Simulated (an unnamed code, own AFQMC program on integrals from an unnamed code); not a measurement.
**The bromine atom (doublet): AFQMC on the coupled-cluster ladder, cc-pVDZ**

Aim: compute the bromine atom (doublet) with auxiliary-field quantum Monte Carlo on the same integrals as coupled cluster, and set the energies side by side.

The runs use the unnamed code, Gaussian basis, and an in-house AFQMC program on its integrals; all values are calculated; cc-pVDZ, frozen cores.

Plan: Full CI; PBE (unrestricted); CCSD(T) on UHF; r2SCAN (unrestricted); PBE0 (unrestricted); B3LYP (unrestricted); wB97M-V (unrestricted); B2PLYP (unrestricted); Full CI; Full CI (quartet); CCSDT(Q) on UHF; CCSDTQ on UHF; Phaseless AFQMC, CISD trial on UHF; Phaseless AFQMC, single-determinant trial on UHF; Free-projection AFQMC, CISD trial on UHF.

### 1 The atom

A free atom, in its lowest state of this spin that the program finds. No spin-orbit coupling is included. The filled d shell of Br may be among the frozen orbitals whatever the setting's name suggests; the logs give the count.

1 atom, charge 0, spin multiplicity 2.

### 2 Full CI

in.yaml

```yaml
crystal:
  periodic: [false, false, false]
  atoms:
    - {symbol: Br, position_ang: [0.000000, 0.000000, 0.000000]}
basis:
  gaussian: {orbitals: cc-pVDZ}
magnetization: {spin_polarized: false, initial_magnetization: 1}
correlation: {method: fci, electrons: outside_noble_gas}
```

Started as:

```
$ dft run in.yaml --threads 1 --pin off --events-out ev --progress --plain --max-ram 15360MiB --backend cuda --devices 0, --max-vram 18GiB
```

The program printed:

```text
Functional definition: HF
  name "HF"
  cite "Fock, Z. Phys. 61, 126 (1930) doi:10.1007/BF01340294"
  parent pbe
  exchange = exact_x
  correlation = 0
242 factors; integrals over basis functions are off by at most 4.2e-8 eV
mean field evaluation 1: about -69997.5856 eV, gradient 2.4e0 eV
mean field evaluation 2: about -69997.5856 eV, gradient 2.4e0 eV
mean field evaluation 4: about -69997.6150 eV, gradient 9.7e-2 eV
mean field evaluation 8: about -69997.6151 eV, gradient 2.6e-6 eV
mean field evaluation 16: about -69997.6151 eV, gradient 9.6e-7 eV
mean field evaluation 32: about -69997.6151 eV, gradient 1.3e-4 eV
mean field -69997.61511452 eV, -2572.3649093708 hartree, gradient 2.9e-6 eV, S^2 0.750000; 3 other end points of the search recorded, 0 dependent functions left out
14 core orbitals not correlated: weight in the atoms' cores, before any rotation towards them, 1.000 or more for the frozen orbitals, at most 0.000 for the correlated occupied ones
reference -69997.61511452 eV, -2572.3649093708 hartree; 4, 3 occupied and 9, 10 virtual orbitals, 242 factors
state -70000.64150502 eV, -2572.4761271705 hartree
Total energy: -70000.64150502 eV, -2572.4761271705 hartree
```

It took 18 s on 1 × NVIDIA H100 80GB HBM3 with 1 thread of AMD EPYC 7R13 (Zen 3), shared host.

From the report: 25,620 determinants, symmetry B2u.

### 3 PBE (unrestricted)

in.yaml

```yaml
crystal:
  periodic: [false, false, false]
  atoms:
    - {symbol: Br, position_ang: [0.000000, 0.000000, 0.000000]}
basis:
  gaussian: {orbitals: cc-pVDZ}
magnetization: {spin_polarized: true, initial_magnetization: 1}
hamiltonian: {xc: {name: PBE}}
output: {orbitals: {seedname: orbitals}}
```

Started as:

```
$ dft run in.yaml --threads 1 --pin off --events-out ev --progress --plain --max-ram 5120MiB --backend cpu
```

The program printed:

```text
Functional definition: PBE
  name "PBE"
  cite "Perdew, Burke & Ernzerhof, Phys. Rev. Lett. 77, 3865 (1996) doi:10.1103/PhysRevLett.77.3865"
  parent pbe
  parameter kappa = 0.804
  parameter beta = 0.06672455060314922
  exchange = pbe_x(kappa = kappa, mu = beta*pi^2/3)
  correlation = pbe_c(beta = beta)
193 factors; integrals over basis functions are off by at most 1.6e-5 eV
mean field evaluation 1: about -70033.6930 eV, gradient 2.8e0 eV
mean field evaluation 2: about -70033.6262 eV, gradient 4.0e0 eV
mean field evaluation 4: about -70033.7378 eV, gradient 1.1e0 eV
mean field evaluation 8: about -70033.7472 eV, gradient 1.4e-2 eV
mean field evaluation 16: about -70033.7472 eV, gradient 5.8e-2 eV
mean field evaluation 32: about -70033.7472 eV, gradient 3.3e-5 eV
mean field -70033.74715623 eV, -2573.6927374125 hartree, gradient 3.3e-5 eV, S^2 0.751202; 2 other end points of the search recorded, 0 dependent functions left out
reference -70033.74717176 eV, -2573.6927379833 hartree; 18, 17 occupied and 9, 10 virtual orbitals, 193 factors
Total energy: -70033.74717176 eV, -2573.6927379833 hartree
```

Run time: 0.82 s. Hardware: 1 thread of AMD EPYC 7R13 (Zen 3), shared host.

From the report: ⟨S²⟩ of the determinant 0.751 (pure doublet: 0.75).

### 4 CCSD(T) on UHF

Changes to in.yaml since step 3:

```diff
@@ -7,3 +7,2 @@
 magnetization: {spin_polarized: true, initial_magnetization: 1}
-hamiltonian: {xc: {name: PBE}}
-output: {orbitals: {seedname: orbitals}}
+correlation: {method: ccsd_t, electrons: outside_noble_gas, hamiltonian_folder: ham}
```

Started as:

```
$ dft run in.yaml --threads 1 --pin off --events-out ev --progress --plain --max-ram 15360MiB --backend cuda --devices 0, --max-vram 18GiB
```

The program printed, shortened:

```text
Functional definition: HF
  name "HF"
  cite "Fock, Z. Phys. 61, 126 (1930) doi:10.1007/BF01340294"
  parent pbe
[...]
193 factors; integrals over basis functions are off by at most 1.6e-5 eV
[...]
mean field -69997.70939269 eV, -2572.3683740298 hartree, gradient 8.9e-6 eV, S^2 0.755596; 4 other end points of the search recorded, 0 dependent functions left out
14 core orbitals not correlated: weight in the atoms' cores, before any rotation towards them, 1.000 or more for the frozen orbitals, at most 0.000 for the correlated occupied ones
reference -69997.70939269 eV, -2572.3683740298 hartree; 4, 3 occupied and 9, 10 virtual orbitals, 193 factors
second order -2.51602919 eV of doubles, -0.00000000 eV of singles
cycle   1  -2.82719584 eV  change   -3.1e-1 eV  update   3.1e-2
[...]
cycle   7  -2.90300965 eV  change    3.4e-6 eV  update   1.8e-6
perturbative correction -0.02295344 eV, -0.0008435235 hartree
Total energy: -70000.63535578 eV, -2572.4759011900 hartree
```

It took 4.7 s on 1 × NVIDIA H100 80GB HBM3 with 1 thread of AMD EPYC 7R13 (Zen 3), shared host.

From the report: ⟨S²⟩ of the determinant 0.756 (pure doublet: 0.75); correlation -2.9260 eV; T1 0.005; largest double amplitude 0.05.

This run also writes the integrals to the folder ham.

### 5 r2SCAN (unrestricted)

Changes to in.yaml since step 4:

```diff
@@ -7,2 +7,2 @@
 magnetization: {spin_polarized: true, initial_magnetization: 1}
-correlation: {method: ccsd_t, electrons: outside_noble_gas, hamiltonian_folder: ham}
+hamiltonian: {xc: {name: r2SCAN}}
```

Started as:

```
$ dft run in.yaml --threads 1 --pin off --events-out ev --progress --plain --max-ram 5120MiB --backend cpu
```

The program printed, shortened:

```text
Functional definition: r2SCAN
  name "r2SCAN"
  cite "Furness, Kaplan, Ning, Perdew & Sun, J. Phys. Chem. Lett. 11, 8208 (2020) doi:10.1021/acs.jpclett.0c02405"
  cite "Furness, Kaplan, Ning, Perdew & Sun, J. Phys. Chem. Lett. 11, 9248 (2020) doi:10.1021/acs.jpclett.0c03077"
  parent r2scan
[...]
193 factors; integrals over basis functions are off by at most 1.6e-5 eV
[...]
mean field -70043.89304548 eV, -2574.0655919653 hartree, gradient 9.0e-6 eV, S^2 0.752468; 10 other end points of the search recorded, 0 dependent functions left out
reference -70043.89304999 eV, -2574.0655921314 hartree; 18, 17 occupied and 9, 10 virtual orbitals, 193 factors
Total energy: -70043.89304999 eV, -2574.0655921314 hartree
```

Wall time 4.4 s (1 thread of AMD EPYC 7R13 (Zen 3), shared host).

From the report: ⟨S²⟩ of the determinant 0.752 (pure doublet: 0.75).

### 6 PBE0 (unrestricted)

Changes to in.yaml since step 5:

```diff
@@ -7,2 +7,3 @@
 magnetization: {spin_polarized: true, initial_magnetization: 1}
-hamiltonian: {xc: {name: r2SCAN}}
+hamiltonian: {xc: {name: PBE0}}
+output: {orbitals: {seedname: orbitals}}
```

The command is unchanged.

The program printed:

```text
Functional definition: PBE0
  name "PBE0"
  cite "Adamo & Barone, J. Chem. Phys. 110, 6158 (1999) doi:10.1063/1.478522"
  cite "Perdew, Burke & Ernzerhof, Phys. Rev. Lett. 77, 3865 (1996) doi:10.1103/PhysRevLett.77.3865"
  parent pbe
  parameter a = 0.25
  parameter kappa = 0.804
  parameter beta = 0.06672455060314922
  exchange = (1 - a)*pbe_x(kappa = kappa, mu = beta*pi^2/3) + a*exact_x
  correlation = pbe_c(beta = beta)
193 factors; integrals over basis functions are off by at most 1.6e-5 eV
mean field evaluation 1: about -70036.2051 eV, gradient 2.4e0 eV
mean field evaluation 2: about -70036.2481 eV, gradient 4.5e-1 eV
mean field evaluation 4: about -70036.2500 eV, gradient 1.6e-2 eV
mean field evaluation 8: about -70036.2499 eV, gradient 1.0e-5 eV
mean field -70036.24994603 eV, -2573.7847132413 hartree, gradient 2.1e-5 eV, S^2 0.751942; 0 other end points of the search recorded, 0 dependent functions left out
reference -70036.24995769 eV, -2573.7847136699 hartree; 18, 17 occupied and 9, 10 virtual orbitals, 193 factors
Total energy: -70036.24995769 eV, -2573.7847136699 hartree
```

It took 0.47 s on 1 thread of AMD EPYC 7R13 (Zen 3), shared host.

From the report: ⟨S²⟩ of the determinant 0.752 (pure doublet: 0.75).

### 7 B3LYP (unrestricted)

Changes to in.yaml since step 6:

```diff
@@ -7,3 +7,2 @@
 magnetization: {spin_polarized: true, initial_magnetization: 1}
-hamiltonian: {xc: {name: PBE0}}
-output: {orbitals: {seedname: orbitals}}
+hamiltonian: {xc: {name: B3LYP}}
```

Same command.

The program printed, shortened:

```text
Functional definition: B3LYP
  name "B3LYP"
  cite "Stephens, Devlin, Chabalowski & Frisch, J. Phys. Chem. 98, 11623 (1994) doi:10.1021/j100096a001"
  cite "Becke, Phys. Rev. A 38, 3098 (1988) doi:10.1103/PhysRevA.38.3098"
  cite "Lee, Yang & Parr, Phys. Rev. B 37, 785 (1988) doi:10.1103/PhysRevB.37.785"
  cite "Vosko, Wilk & Nusair, Can. J. Phys. 58, 1200 (1980) doi:10.1139/p80-159"
[...]
193 factors; integrals over basis functions are off by at most 1.6e-5 eV
[...]
mean field -70045.17839470 eV, -2574.1128276781 hartree, gradient 1.0e-5 eV, S^2 0.751390; 0 other end points of the search recorded, 0 dependent functions left out
reference -70045.17851905 eV, -2574.1128322479 hartree; 18, 17 occupied and 9, 10 virtual orbitals, 193 factors
Total energy: -70045.17851905 eV, -2574.1128322479 hartree
```

Run time: 0.49 s. Hardware: 1 thread of AMD EPYC 7R13 (Zen 3), shared host.

From the report: ⟨S²⟩ of the determinant 0.751 (pure doublet: 0.75).

### 8 wB97M-V (unrestricted)

Changes to in.yaml since step 7:

```diff
@@ -7,2 +7,3 @@
 magnetization: {spin_polarized: true, initial_magnetization: 1}
-hamiltonian: {xc: {name: B3LYP}}
+hamiltonian: {xc: {name: wB97M-V}}
+output: {orbitals: {seedname: orbitals}}
```

The command is unchanged.

The program printed, shortened:

```text
Functional definition: wB97M-V
  name "wB97M-V"
  cite "Mardirossian & Head-Gordon, J. Chem. Phys. 144, 214110 (2016) doi:10.1063/1.4952647"
  cite "Becke, J. Chem. Phys. 107, 8554 (1997) doi:10.1063/1.475007"
  cite "Vydrov & Van Voorhis, J. Chem. Phys. 133, 244103 (2010) doi:10.1063/1.3521275"
  # Of w^i u^j: cxij and so on, Table III.
[...]
  gx(w, u) = 1 - cx + cx01*u + cx10*w
  gss(w, u) = css00 + css04*u^4 + css10*w + css20*w^2 + css43*w^4*u^3
  gos(w, u) = cos00 + cos10*w + (cos20 + cos21*u)*w^2 + (cos60 + cos61*u)*w^6
[...]
      + integral(e_c_pw_mod_opposite_spin*gos(b97_w_opposite, b97_u_opposite)) + vv10(b, c)
193 factors; integrals over basis functions are off by at most 1.6e-5 eV
51 factors; integrals over basis functions are off by at most 5.1e-6 eV
[...]
mean field -70040.49141668 eV, -2573.9405844128 hartree, gradient 3.1e-5 eV, S^2 0.751433; 0 other end points of the search recorded, 0 dependent functions left out
reference -70040.49143515 eV, -2573.9405850915 hartree; 18, 17 occupied and 9, 10 virtual orbitals, 193 factors
Total energy: -70040.49143515 eV, -2573.9405850915 hartree
```

It took 1.8 s on 1 thread of AMD EPYC 7R13 (Zen 3), shared host.

From the report: ⟨S²⟩ of the determinant 0.751 (pure doublet: 0.75).

### 9 B2PLYP (unrestricted)

in.yaml

```yaml
crystal:
  periodic: [false, false, false]
  atoms:
    - {symbol: Br, position_ang: [0.000000, 0.000000, 0.000000]}
basis:
  gaussian: {orbitals: cc-pVDZ}
magnetization: {spin_polarized: true, initial_magnetization: 1}
hamiltonian: {xc: {name: B2PLYP}}
correlation: {electrons: outside_noble_gas}
```

Launched as before.

The program printed, shortened:

```text
Functional definition: B2PLYP
  name "B2PLYP"
  cite "Grimme, J. Chem. Phys. 124, 034108 (2006) doi:10.1063/1.2148954"
  cite "Becke, Phys. Rev. A 38, 3098 (1988) doi:10.1103/PhysRevA.38.3098"
  cite "Lee, Yang & Parr, Phys. Rev. B 37, 785 (1988) doi:10.1103/PhysRevB.37.785"
[...]
193 factors; integrals over basis functions are off by at most 1.6e-5 eV
[...]
mean field -70031.85471899 eV, -2573.6231916268 hartree, gradient 1.4e-6 eV, S^2 0.752720; 0 other end points of the search recorded, 0 dependent functions left out
14 core orbitals not correlated: weight in the atoms' cores, before any rotation towards them, 1.000 or more for the frozen orbitals, at most 0.000 for the correlated occupied ones
reference -70031.85479805 eV, -2573.6231945323 hartree; 4, 3 occupied and 9, 10 virtual orbitals, 193 factors
second order -3.05543849 eV of doubles, -0.00000000 eV of singles
Total energy: -70032.67976645 eV, -2573.6535115616 hartree
```

Run time: 0.56 s. Hardware: 1 thread of AMD EPYC 7R13 (Zen 3), shared host.

From the report: ⟨S²⟩ of the determinant 0.753 (pure doublet: 0.75).

### 10 Full CI

in.yaml

```yaml
hamiltonian:
  integrals:
    folder: ../ham
correlation: {method: fci}
```

Started as:

```
$ dft run in.yaml --threads 1 --pin off --events-out ev --progress --plain --max-ram 15360MiB --backend cuda --devices 0, --max-vram 18GiB
```

The program printed:

```text
Functional definition: HF
  name "HF"
  cite "Fock, Z. Phys. 61, 126 (1930) doi:10.1007/BF01340294"
  parent pbe
  exchange = exact_x
  correlation = 0
reference -69997.70939269 eV, -2572.3683740298 hartree; 4, 3 occupied and 9, 10 virtual orbitals, 193 factors
state -70000.64383837 eV, -2572.4762129197 hartree
Total energy: -70000.64383837 eV, -2572.4762129197 hartree
```

Wall time 15 s (1 × NVIDIA H100 80GB HBM3 with 1 thread of AMD EPYC 7R13 (Zen 3), shared host).

From the report: 25,620 determinants.

### 11 Full CI (quartet)

in.yaml

```yaml
crystal:
  periodic: [false, false, false]
  atoms:
    - {symbol: Br, position_ang: [0.000000, 0.000000, 0.000000]}
basis:
  gaussian: {orbitals: cc-pVDZ}
magnetization: {spin_polarized: false, initial_magnetization: 3}
correlation: {method: fci, electrons: outside_noble_gas}
```

The command is unchanged.

The program printed, shortened:

```text
Functional definition: HF
  name "HF"
  cite "Fock, Z. Phys. 61, 126 (1930) doi:10.1007/BF01340294"
  parent pbe
[...]
242 factors; integrals over basis functions are off by at most 4.2e-8 eV
[...]
a density is far from that of the atoms, so the factors are made again for it
244 factors; integrals over basis functions are off by at most 4.2e-8 eV
[...]
mean field -69979.64424682 eV, -2571.7044921642 hartree, gradient 8.8e-7 eV, S^2 3.750000; 16 other end points of the search recorded, 0 dependent functions left out
[...]
determinant -69979.64424682 eV, -2571.7044921642 hartree, with singles and doubles -69982.87115131 eV, -2571.8230787168 hartree
determinant -69979.02870834 eV, -2571.6818715420 hartree, with singles and doubles -69981.59214658 eV, -2571.7760761601 hartree
14 core orbitals not correlated: weight in the atoms' cores, before any rotation towards them, 1.000 or more for the frozen orbitals, at most 0.000 for the correlated occupied ones
reference -69979.64424682 eV, -2571.7044921642 hartree; 5, 2 occupied and 8, 11 virtual orbitals, 244 factors
state -69982.93434110 eV, -2571.8254008988 hartree
Total energy: -69982.93434110 eV, -2571.8254008988 hartree
```

Run time: 33 s. Hardware: 1 × NVIDIA H100 80GB HBM3 with 1 thread of AMD EPYC 7R13 (Zen 3), shared host.

From the report: 12,555 determinants, symmetry B3g.

### 12 CCSDT(Q) on UHF

in.yaml

```yaml
crystal:
  periodic: [false, false, false]
  atoms:
    - {symbol: Br, position_ang: [0.000000, 0.000000, 0.000000]}
basis:
  gaussian: {orbitals: cc-pVDZ}
magnetization: {spin_polarized: true, initial_magnetization: 1}
correlation: {method: ccsdt_q, electrons: outside_noble_gas}
```

The command is unchanged.

The program printed, shortened:

```text
Functional definition: HF
  name "HF"
  cite "Fock, Z. Phys. 61, 126 (1930) doi:10.1007/BF01340294"
  parent pbe
[...]
242 factors; integrals over basis functions are off by at most 4.2e-8 eV
[...]
mean field -69997.70939298 eV, -2572.3683740405 hartree, gradient 7.1e-6 eV, S^2 0.755596; 4 other end points of the search recorded, 0 dependent functions left out
14 core orbitals not correlated: weight in the atoms' cores, before any rotation towards them, 1.000 or more for the frozen orbitals, at most 0.000 for the correlated occupied ones
reference -69997.70939298 eV, -2572.3683740405 hartree; 4, 3 occupied and 9, 10 virtual orbitals, 242 factors
second order -2.51603645 eV of doubles, -0.00000000 eV of singles
cycle   1  -2.82720327 eV  change   -3.1e-1 eV  update   3.3e-2
[...]
cycle   9  -2.93023379 eV  change   -1.9e-7 eV  update   2.4e-7
perturbative correction -0.00367736 eV, -0.0001351403 hartree
Total energy: -70000.64330413 eV, -2572.4761932866 hartree
```

Wall time 4.8 s (1 × NVIDIA H100 80GB HBM3 with 1 thread of AMD EPYC 7R13 (Zen 3), shared host).

From the report: ⟨S²⟩ of the determinant 0.756 (pure doublet: 0.75); correlation -2.9339 eV; T1 0.005; largest double amplitude 0.05.

### 13 CCSDTQ on UHF

Changes to in.yaml since step 12:

```diff
@@ -7,2 +7,2 @@
 magnetization: {spin_polarized: true, initial_magnetization: 1}
-correlation: {method: ccsdt_q, electrons: outside_noble_gas}
+correlation: {method: ccsdtq, electrons: outside_noble_gas}
```

The command is unchanged.

The program printed, shortened:

```text
Functional definition: HF
  name "HF"
  cite "Fock, Z. Phys. 61, 126 (1930) doi:10.1007/BF01340294"
  parent pbe
[...]
242 factors; integrals over basis functions are off by at most 4.2e-8 eV
[...]
mean field -69997.70939298 eV, -2572.3683740405 hartree, gradient 7.1e-6 eV, S^2 0.755596; 4 other end points of the search recorded, 0 dependent functions left out
14 core orbitals not correlated: weight in the atoms' cores, before any rotation towards them, 1.000 or more for the frozen orbitals, at most 0.000 for the correlated occupied ones
reference -69997.70939298 eV, -2572.3683740405 hartree; 4, 3 occupied and 9, 10 virtual orbitals, 242 factors
second order -2.51603645 eV of doubles, -0.00000000 eV of singles
cycle   1  -2.82720376 eV  change   -3.1e-1 eV  update   3.3e-2
[...]
cycle   9  -2.93436324 eV  change   -3.9e-7 eV  update   3.7e-7
Total energy: -70000.64375622 eV, -2572.4762099007 hartree
```

Run time: 9.5 s. Hardware: 1 × NVIDIA H100 80GB HBM3 with 1 thread of AMD EPYC 7R13 (Zen 3), shared host.

From the report: ⟨S²⟩ of the determinant 0.756 (pure doublet: 0.75); correlation -2.9344 eV; T1 0.005; largest double amplitude 0.05.

(Continued in part 2 of 2.)
